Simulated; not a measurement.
# In²⁺ in [Kr] 4d10 5s1: an all-electron calculation

Aim: the levels, the sizes of the orbitals and the parts of the energy of the indium ion In2+.

Method: scalar-relativistic Kohn-Sham, PW91, spin-polarised, spherical densities, finite nucleus; open shells are filled with parallel spins first. Code: a radial shooting solver on a logarithmic mesh, Libxc functionals.

**What was measured.**

From NIST: ionisation energy of In²⁺ 28.0441 eV.

How close the calculation comes is told below.

## (1) The atom as given

| Quantity | Value |
| --- | --- |
| element | indium (Z = 49) |
| charge | +2 |
| electrons | 47 |
| configuration | [Kr] 4d10 5s1 |
| nuclear rms radius | 4.6156 fm |

The outer shells:

In²⁺
```
[Kr] core
4d [↑↓][↑↓][↑↓][↑↓][↑↓]
5s [↑ ]
```

In the logs a row gives level, spin channel, occupation and eigenvalue; Etot, Ekin, Encl (electron-nucleus), Eh (Hartree) and Exc are energies, all in hartree; err is the last residual, it the number of iterations.

## (2) Self-consistent calculation

The run's settings:

```text
Z 49
configuration [Kr] 4d10 5s1
relativity scalar-relativistic
functional pw91,pw91
spin polarised
nucleus finite rms 4.6156 fm
c 137.035999084
```

The run is started by

```bash
> python run_ks.py task.json out
```

All runs below come from this command, one after another.

Output:

```text
1s      1   1.0000       -1020.69322645
2s      1   1.0000        -153.39682551
2p      1   3.0000        -137.76749064
3s      1   1.0000         -29.64548513
3p      1   3.0000         -24.52621265
3d      1   5.0000         -16.57283118
4s      1   1.0000          -5.06409490
4p      1   3.0000          -3.53883349
4d      1   5.0000          -1.34982542
5s      1   1.0000          -0.89160235
1s      2   1.0000       -1020.69187442
2s      2   1.0000        -153.39642502
2p      2   3.0000        -137.76696554
3s      2   1.0000         -29.64434869
3p      2   3.0000         -24.52506818
3d      2   5.0000         -16.57189549
4s      2   1.0000          -5.06186204
4p      2   3.0000          -3.53552454
4d      2   5.0000          -1.33934624
5s      2   0.0000          -0.85439932
Etot -5881.476105859097
Ekin 6129.961063017241
Encl -14188.909101187171
Eh 2337.423614493099
Exc -159.95168218226502
err 5.782251148952975e-09
it 19
```

Run time: 0.22 s. Hardware: 1 thread of Arm Neoverse V2, shared host; peak memory 0.24 GiB.

Residual by iteration: 7.8e+00, 3.7e+00, 5.1e-01, 4.3e-01, 1.6e-02, 5.7e-03, 1.2e-03, 1.5e-04, 8.0e-05, 1.4e-04, 9.5e-06, 1.2e-06, 5.4e-07, 1.1e-07, 7.9e-08, 1.2e-08, 1.6e-08, 5.8e-09, 5.8e-09.

## (3) Shells

From the orbitals of this run (lengths in bohr):

| level | occupation | energy (eV) | <r> | outermost maximum (interpolated) | 90 % within | nodes |
| --- | --- | --- | --- | --- | --- | --- |
| 1s up | 1 | -27774 | 0.02971 | 0.0192 | 0.0534 | 0 |
| 1s down | 1 | -27774 | 0.02971 | 0.0192 | 0.0534 | 0 |
| 2s up | 1 | -4174.1 | 0.1285 | 0.109 | 0.199 | 1 |
| 2s down | 1 | -4174.1 | 0.1285 | 0.109 | 0.199 | 1 |
| 2p up | 3 | -3748.8 | 0.1122 | 0.0869 | 0.183 | 0 |
| 2p down | 3 | -3748.8 | 0.1122 | 0.0869 | 0.183 | 0 |
| 3s up | 1 | -806.69 | 0.3486 | 0.316 | 0.513 | 2 |
| 3s down | 1 | -806.66 | 0.3486 | 0.316 | 0.513 | 2 |
| 3p up | 3 | -667.39 | 0.3472 | 0.309 | 0.522 | 1 |
| 3p down | 3 | -667.36 | 0.3472 | 0.309 | 0.522 | 1 |
| 3d up | 5 | -450.97 | 0.3244 | 0.258 | 0.512 | 0 |
| 3d down | 5 | -450.94 | 0.3243 | 0.258 | 0.512 | 0 |
| 4s up | 1 | -137.80 | 0.8480 | 0.770 | 1.23 | 3 |
| 4s down | 1 | -137.74 | 0.8476 | 0.770 | 1.23 | 3 |
| 4p up | 3 | -96.297 | 0.9218 | 0.816 | 1.36 | 2 |
| 4p down | 3 | -96.207 | 0.9206 | 0.816 | 1.36 | 2 |
| 4d up | 5 | -36.731 | 1.170 | 0.931 | 1.83 | 1 |
| 4d down | 5 | -36.445 | 1.160 | 0.929 | 1.81 | 1 |
| 5s up | 1 | -24.262 | 2.333 | 2.04 | 3.39 | 4 |
| 5s down | 0 | -23.249 | 2.338 | 2.04 | 3.40 | 4 |

Radial density 4πr²ρ:

| r (bohr) | 4πr²ρ (e/bohr) |
| --- | --- |
| 0.00102 | 1.509 |
| 0.00156 | 3.159 |
| 0.00238 | 6.430 |
| 0.00364 | 12.54 |
| 0.00557 | 22.92 |
| 0.00851 | 37.96 |
| 0.0130 | 54.25 |
| 0.0199 | 62.98 |
| 0.0304 | 58.31 |
| 0.0464 | 55.42 |
| 0.0709 | 72.97 |
| 0.108 | 77.00 |
| 0.166 | 55.64 |
| 0.253 | 64.80 |
| 0.386 | 44.25 |
| 0.591 | 19.09 |
| 0.902 | 21.23 |
| 1.38 | 8.943 |
| 2.11 | 1.935 |
| 3.22 | 0.2834 |
| 4.92 | 0.01305 |

Electron localisation function: r (bohr), ELF and a bar.

```
  0.00102  1.00 ##############################
  0.00156  1.00 ##############################
  0.00238  1.00 ##############################
  0.00364  1.00 ##############################
  0.00557  1.00 ##############################
  0.00851  1.00 ##############################
   0.0130  0.99 ##############################
   0.0199  0.94 ############################
   0.0304  0.60 ##################
   0.0464  0.32 ##########
   0.0709  0.63 ###################
    0.108  0.72 ######################
    0.166  0.32 ##########
    0.253  0.66 ####################
    0.386  0.67 ####################
    0.591  0.22 #######
    0.902  0.77 #######################
     1.38  0.52 ################
     2.11  0.22 #######
     3.22  0.29 #########
     4.92  0.27 ########
```

Radial Coulomb (F) and exchange (G) integrals, eV:

| integral | shells | value |
| --- | --- | --- |
| F0 | 5s, 5s | 10.508 |
| F0 | 5s, 4d | 12.775 |
| G2 | 5s, 4d | 1.959 |
| F0 | 5s, 4p | 13.167 |
| G1 | 5s, 4p | 0.867 |
| F0 | 5s, 4s | 13.276 |
| G0 | 5s, 4s | 0.577 |
| F0 | 4d, 4d | 21.107 |
| F2 | 4d, 4d | 10.508 |
| F4 | 4d, 4d | 6.879 |

X-ray form factor f at sin θ/λ (1/Å): 0.05: 46.42, 0.15: 42.45, 0.25: 36.89, 0.4: 29.27, 0.6: 22.55, 1: 16.03, 1.5: 10.50.

## (4) Summary of results

```
                        quantity                   value
                    total energy     -5881.47611 hartree
exchange-correlation share of it                  2.72 %
                            −T/E                  1.0422
          highest occupied level       5s up, -24.262 eV
    most extended occupied level  5s up, <r> = 2.33 bohr
 radius at density 0.001 e/bohr³               3.55 bohr
    maxima of the radial density                       4
         ionisation energy, NIST        28.044 (exp.) eV
```

5 principal shells are occupied and 4 maxima appear in the radial density; where shells overlap, one shows as a shoulder or not at all. Relativity lifts −T/E to 1.042. Minus the highest eigenvalue, 24.262 eV, is 87 % of the tabulated ionisation energy (28.044 eV); the potential of a semilocal functional falls off too fast, so its top eigenvalue is too shallow. 
